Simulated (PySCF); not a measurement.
**C₃H₂F₆: geometry, NMR shifts, spin-spin couplings and electronic excitations**

What NMR shifts, spin-spin couplings and electronic excitations should C₃H₂F₆ (`FCC(F)(F)C(F)(F)F`) show?

Programs: PySCF 2.14.0, with density-fitted response routines of our own. Each step states its level of theory. These are calculated values for one molecule in the gas phase, unless marked as measured. Atoms count from 0, in the outputs and in this text.

### Step 1. The molecule as given

11 atoms, charge 0, multiplicity 1; geometry from: MMFF94s.

Bonds of the start (Å): F0–C1 1.36, C1–C2 1.51, C2–F3 1.36, C2–F4 1.36, C2–C5 1.52, C5–F6 1.36, C5–F7 1.35, C5–F8 1.36, C1–H9 1.09, C1–H10 1.09.

### Step 2. Optimising the geometry at PBE0-D3(BJ)/def2-SVP

What the job is given:

```
{"job": {"xc": "PBE0", "basis": "def2-SVP", "d3": "d3bj", "grid": 1, "kind": "geom"}, "charge": 0, "multiplicity": 1}
F     -2.359108     0.469545    -0.200563
C     -1.235313    -0.259856     0.054351
C     -0.001835     0.586344    -0.184821
F     -0.039836     1.690345     0.611447
F      0.006601     1.034156    -1.470783
C      1.242960    -0.238432     0.102848
F      1.258360    -0.684081     1.383932
F      2.383744     0.461412    -0.092262
F      1.304596    -1.337562    -0.689701
H     -1.299072    -0.592610     1.094228
H     -1.261095    -1.129260    -0.608675
```

**Question.** This job is followed by: GIAO PBE0/pcSseg-1 NMR shielding, non-relativistic, gas phase; B3LYP/pcJ-1 indirect spin-spin coupling, non-relativistic, gas phase; TDDFT CAM-B3LYP/def2-SVPD, vertical, gas phase, core orbitals frozen in the response; GIAO KT3/pcSseg-2 NMR shielding, non-relativistic, gas phase. What will the session give for the following? point group; rotational constants (main isotopes); ¹³C shifts against TMS (PBE0/pcSseg-1); ¹H shifts against TMS (PBE0/pcSseg-1, means over atoms taken as alike); ¹⁹F shifts against CFCl3 (PBE0/pcSseg-1, means over atoms taken as alike); largest coupling of the table (B3LYP/pcJ-1); lowest singlet (CAM-B3LYP/def2-SVPD); brightest single state of those computed; lowest triplet; range of the shift of F6.

**Answer**, as computed:

```
                                                                 quantity                         value
                                                              point group                            Cs
                                     rotational constants (main isotopes)          2.57, 1.23, 1.19 GHz
                                   ¹³C shifts against TMS (PBE0/pcSseg-1)        124.3, 115.7, 80.2 ppm
   ¹H shifts against TMS (PBE0/pcSseg-1, means over atoms taken as alike)                      4.65 ppm
¹⁹F shifts against CFCl3 (PBE0/pcSseg-1, means over atoms taken as alike)     -98.8, -148.0, -275.8 ppm
                                 measured, and computed on the same scale       F0 δ -243.0, -275.8 ppm
                              largest coupling of the table (B3LYP/pcJ-1)      ¹J(C,F) C5–F6, -354.8 Hz
                                     lowest singlet (CAM-B3LYP/def2-SVPD)   9.49 eV (131 nm), f = 0.005
                                 brightest single state of those computed  state 9, 11.52 eV, f = 0.063
                                                           lowest triplet                       8.99 eV
                                                 range of the shift of F6           -112.7 to -98.8 ppm
```

**Reading.** Relaxing lowered the energy by 0.154 eV in 20 steps; the close pair that moved most is C5–F7, from 1.352 to 1.320 Å. At PBE0/pcSseg-1: Shielding is most anisotropic at F3, F4 (span 190 ppm, paramagnetic term -147 ppm). The one measured ¹⁹F shift is missed by -32.8 ppm (computed less measured, unscaled). Vibration, temperature and solvent are missing from the calculation, and it holds one conformer, so part of the miss against the measured shifts is not the functional's. Of the pairs tabulated at B3LYP/pcJ-1, C5–F6 (mean over like pairs) couples most strongly (-354.8 Hz; Fermi contact -327.4 Hz). Couplings across rotatable bonds belong to this one conformer; where others are populated, the observed values are averages. Density functionals describe couplings to fluorine poorly, F–F couplings above all, so those rows are rough. The first singlet state (HOMO→LUMO 0.62, HOMO→LUMO+1 0.27) lies at 9.49 eV and is weak; of the 10 states computed, the strongest absorption comes from state 9 at 11.52 eV. The lowest triplet lies 0.49 eV below the lowest singlet (triplets in Tamm-Dancoff, singlets in full TDDFT). In ppm, F6 (with its like atoms) moves most: its shift spreads over 14.0 ppm, from -112.7 (KT3/pcSseg-2) to -98.8 (PBE0/pcSseg-1).

**Sources of the measured values.**

From Wikipedia, Fluorine-19 nuclear magnetic resonance spectroscopy: ¹⁹F shift of F0 against CFCl3 (phase not stated) -243 ppm.

Wall times with 11 atoms in the input: PBE0/pcSseg-1 NMR shielding, 22 s; B3LYP/pcJ-1 indirect spin-spin coupling, 73 s; KT3/pcSseg-2 NMR shielding, 85 s; TDDFT CAM-B3LYP/def2-SVPD, 93 s; PBE0-D3(BJ)/def2-SVP geometry optimisation, 3.1 min. They ran on one thread (processor not recorded). Each time covers all that its run computed.
